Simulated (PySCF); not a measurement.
**C3H6NSi (SMILES [SiH3]CC1[C]=N1): UM06-2X/def2-SVP**

Aim: the vertical ionisation energy of C3H6NSi at UM06-2X/def2-SVP, from 2 runs. 

The results are computed with PySCF 2.14.0.

### 1 Starting point

C3H6NSi: 11 atoms, total charge 0, spin state doublet. As SMILES, `[SiH3]CC1[C]=N1`. The shape is that of a GFN2-xTB optimisation. This is one conformer, not always the lowest.

Bond lengths: Si1–C2 1.924 Å, C2–C3 1.480 Å, C3–C4 1.454 Å, C4–N5 1.243 Å, Si1–H6 1.463 Å, Si1–H7 1.461 Å, Si1–H8 1.463 Å, C2–H9 1.090 Å, C2–H10 1.090 Å, C3–H11 1.084 Å. Some angles: Si1–C2–C3 110.5°, C2–C3–C4 122.4°, C3–C4–N5 71.4°, Si1–C2–H9 108.7°, Si1–C2–H10 109.2°, C3–C2–H9 109.8°, C3–C2–H10 110.2°, C2–Si1–H6 107.3°, C2–Si1–H7 108.2°, C2–Si1–H8 108.3°. A long bond or contact: C3–N5 1.583 Å.

### 2 The energy at UM06-2X/def2-SVP

calc.py

```python
from pyscf import gto, dft

system = gto.Mole()
system.atom = '''
Si      -1.132720      -0.249630       1.064360
C        0.614030       0.157150       0.367050
C        0.676350      -0.144480      -1.080040
C        0.092280       0.731330      -2.083610
N        1.317410       0.934930      -2.043610
H       -1.088810      -0.016450       2.507690
H       -2.099950       0.627660       0.410130
H       -1.427250      -1.653530       0.778300
H        0.819920       1.214700       0.533270
H        1.360100      -0.427140       0.905750
H        0.868650      -1.174530      -1.359280
'''
system.max_memory = 1860
system.spin = 1
system.basis = 'def2-svp'
system.verbose = 3
system.build()

mf = dft.UKS(system, xc='m06-2x')
mf.grids.level = 2
mf.conv_tol = 1e-10
mf.kernel()
if not mf.converged:
    mf = mf.newton().run(mf.mo_coeff, mf.mo_occ)

etot = mf.e_tot
print('E = %.10f Eh' % etot)
```

Started as:

```sh
$ OMP_NUM_THREADS=1 python calc.py
```

Standard output:

```text
converged SCF energy = -461.70122496765  <S^2> = 0.7556678  2S+1 = 2.0056598
E = -461.7012249676 Eh
```

Run time: 47 s. Hardware: 1 thread of Arm Neoverse V1, shared host; peak memory 0.57 GiB.

### 3 The singlet cation, same level

Changes to calc.py since step 2:

```diff
@@ -2,4 +2,4 @@
 
-system = gto.Mole()
-system.atom = '''
+system = gto.M(
+    atom='''
 Si      -1.132720      -0.249630       1.064360
@@ -15,10 +15,12 @@
 H        0.868650      -1.174530      -1.359280
-'''
-system.max_memory = 1860
-system.spin = 1
-system.basis = 'def2-svp'
-system.verbose = 3
-system.build()
+''',
+    charge=1,
+    spin=0,
+    max_memory=1860,
+    basis='def2-svp',
+    verbose=4,
+)
 
-mf = dft.UKS(system, xc='m06-2x')
+mf = dft.RKS(system)
+mf.xc = 'm06-2x'
 mf.grids.level = 2
@@ -30,2 +32,2 @@
 etot = mf.e_tot
-print('E = %.10f Eh' % etot)
+print('E(%s) = %.9f' % ('M06-2X', etot))
```

Started as:

```sh
$ OMP_NUM_THREADS=1 python calc.py
```

Standard output:

```text
PySCF version 2.14.0

[INPUT] num. atoms = 11
[INPUT] num. electrons = 44
[INPUT] charge = 1
[INPUT] spin (= nelec alpha-beta = 2S) = 0
[INPUT] symmetry False subgroup None
[INPUT] Mole.unit = angstrom
[INPUT] Symbol           X                Y                Z      unit          X                Y                Z       unit  Magmom
[INPUT]  1 Si    -1.132720000000  -0.249630000000   1.064360000000 AA   -2.140530575817  -0.471732332475   2.011348897942 Bohr   0.0
[INPUT]  2 C      0.614030000000   0.157150000000   0.367050000000 AA    1.160348532267   0.296970460475   0.693623974022 Bohr   0.0
[INPUT]  3 C      0.676350000000  -0.144480000000  -1.080040000000 AA    1.278116264350  -0.273027630477  -2.040979803575 Bohr   0.0
[INPUT]  4 C      0.092280000000   0.731330000000  -2.083610000000 AA    0.174383926775   1.382013406678  -3.937452250405 Bohr   0.0
[INPUT]  5 N      1.317410000000   0.934930000000  -2.043610000000 AA    2.489544093763   1.766761645640  -3.861863205422 Bohr   0.0
[INPUT]  6 H     -1.088810000000  -0.016450000000   2.507690000000 AA   -2.057552701688  -0.031085994749   4.738847305311 Bohr   0.0
[INPUT]  7 H     -2.099950000000   0.627660000000   0.410130000000 AA   -3.968330375280   1.186105499345   0.775033375468 Bohr   0.0
[INPUT]  8 H     -1.427250000000  -1.653530000000   0.778300000000 AA   -2.697111611285  -3.124718838752   1.470773842749 Bohr   0.0
[INPUT]  9 H      0.819920000000   1.214700000000   0.533270000000 AA    1.549424244053   2.295450323509   1.007734250447 Bohr   0.0
[INPUT] 10 H      1.360100000000  -0.427140000000   0.905750000000 AA    2.570216502021  -0.807177616847   1.711619437325 Bohr   0.0
[INPUT] 11 H      0.868650000000  -1.174530000000  -1.359280000000 AA    1.641510598103  -2.219540025085  -2.568666926599 Bohr   0.0

nuclear repulsion = 195.963134246438
number of shells = 50
number of NR pGTOs = 174
number of NR cGTOs = 104
basis = def2-svp
ecp = {}

******** <class 'pyscf.dft.rks.RKS'> ********
method = RKS
initial guess = minao
damping factor = 0
level_shift factor = 0
DIIS = <class 'pyscf.scf.diis.CDIIS'>
diis_start_cycle = 1
diis_space = 8
diis_damp = 0
SCF conv_tol = 1e-10
SCF conv_tol_grad = None
SCF max_cycles = 50
direct_scf = True
direct_scf_tol = 1e-13
XC library pyscf.dft.libxc version 7.0.0
    S. Lehtola, C. Steigemann, M. J.T. Oliveira, and M. A.L. Marques.,  SoftwareX 7, 1–5 (2018)
XC functionals = m06-2x
    Y. Zhao and D. G. Truhlar.,  Theor. Chem. Acc. 120, 215 (2008)
    Y. Zhao and D. G. Truhlar.,  Theor. Chem. Acc. 120, 215 (2008)
radial grids:
    Treutler-Ahlrichs [JCP 102, 346 (1995); DOI:10.1063/1.469408] (M4) radial grids

becke partition: Becke, JCP 88, 2547 (1988); DOI:10.1063/1.454033
pruning grids: <function nwchem_prune>
grids dens level: 2
symmetrized grids: False
atomic radii adjust function: <function treutler_atomic_radii_adjust>
small_rho_cutoff = 0
Set gradient conv threshold to 1e-05
Initial guess from minao.
tot grids = 88776
init E= -462.312308600598
  HOMO = -0.320519300713886  LUMO = -0.195418916453352  gap/eV = 3.40415
cycle= 1 E= -461.284331664654  delta_E= 1.03  |g|= 0.506  |ddm|= 3.29
  HOMO = -0.584953838691778  LUMO = -0.47237748072864  gap/eV = 3.06336
cycle= 2 E= -461.260964900174  delta_E= 0.0234  |g|= 0.657  |ddm|= 1.11
  HOMO = -0.593719165159981  LUMO = -0.395869857457007  gap/eV = 5.38375
cycle= 3 E= -461.361212533248  delta_E= -0.1  |g|= 0.17  |ddm|= 0.631
  HOMO = -0.586914362106704  LUMO = -0.378151438377084  gap/eV = 5.68073
cycle= 4 E= -461.366962800593  delta_E= -0.00575  |g|= 0.072  |ddm|= 0.169
  HOMO = -0.583656405274518  LUMO = -0.375886289430129  gap/eV = 5.65371
cycle= 5 E= -461.368096426977  delta_E= -0.00113  |g|= 0.0178  |ddm|= 0.0703
  HOMO = -0.585098348645588  LUMO = -0.376444410531101  gap/eV = 5.67776
cycle= 6 E= -461.368186455189  delta_E= -9e-05  |g|= 0.00423  |ddm|= 0.0202
  HOMO = -0.585091659245853  LUMO = -0.376434215931965  gap/eV = 5.67786
cycle= 7 E= -461.3681912699  delta_E= -4.81e-06  |g|= 0.0016  |ddm|= 0.00602
  HOMO = -0.585184225267634  LUMO = -0.376433790188217  gap/eV = 5.68039
cycle= 8 E= -461.368192300168  delta_E= -1.03e-06  |g|= 0.000431  |ddm|= 0.00246
  HOMO = -0.585138234766901  LUMO = -0.376468671377571  gap/eV = 5.67819
cycle= 9 E= -461.368192458633  delta_E= -1.58e-07  |g|= 0.000165  |ddm|= 0.00104
  HOMO = -0.585155409111861  LUMO = -0.37644475870972  gap/eV = 5.67931
cycle= 10 E= -461.368192496892  delta_E= -3.83e-08  |g|= 5.66e-05  |ddm|= 0.000571
  HOMO = -0.585150938290907  LUMO = -0.376449740366735  gap/eV = 5.67905
cycle= 11 E= -461.368192501901  delta_E= -5.01e-09  |g|= 2.28e-05  |ddm|= 0.000192
  HOMO = -0.585153249297262  LUMO = -0.376446734710298  gap/eV = 5.67919
cycle= 12 E= -461.368192502935  delta_E= -1.03e-09  |g|= 7.2e-06  |ddm|= 0.000103
  HOMO = -0.58515382404208  LUMO = -0.376447072756771  gap/eV = 5.67920
cycle= 13 E= -461.368192503047  delta_E= -1.12e-10  |g|= 3.99e-06  |ddm|= 3.27e-05
  HOMO = -0.58515397355056  LUMO = -0.376446591469482  gap/eV = 5.67922
cycle= 14 E= -461.368192503065  delta_E= -1.82e-11  |g|= 1.71e-06  |ddm|= 1.42e-05
  HOMO = -0.585153900212017  LUMO = -0.376446770855907  gap/eV = 5.67921
Extra cycle  E= -461.368192503066  delta_E= -4.55e-13  |g|= 2.48e-06  |ddm|= 4.11e-06
converged SCF energy = -461.368192503066
E(M06-2X) = -461.368192503
```

Run time: 23 s. Hardware: 1 thread of Arm Neoverse V1, shared host; peak memory 0.57 GiB.

### 4 Results

Level: UM06-2X/def2-SVP.

```
                                           quantity          value
                      doublet C3H6NSi: total energy  -461.70122 Eh
                     doublet C3H6NSi: dipole moment         2.50 D
doublet C3H6NSi: HOMO energy (highest over α and β)       -7.85 eV
 doublet C3H6NSi: LUMO energy (lowest over α and β)       -2.47 eV
                              doublet C3H6NSi: ⟨S²⟩          0.756
                       singlet cation: total energy  -461.36819 Eh
                        singlet cation: HOMO energy      -15.92 eV
                        singlet cation: LUMO energy      -10.24 eV
                      singlet cation: HOMO–LUMO gap        5.68 eV
 vertical ionisation energy (to the singlet cation)       9.062 eV
```

What this shows: Removing an electron at fixed nuclei costs 9.06 eV (874 kJ/mol). Only the singlet of the ionised species was computed; a triplet could lie lower. Mulliken charges (singlet cation) run from -0.26 on C2 to +0.43 on Si1; they depend strongly on the basis.
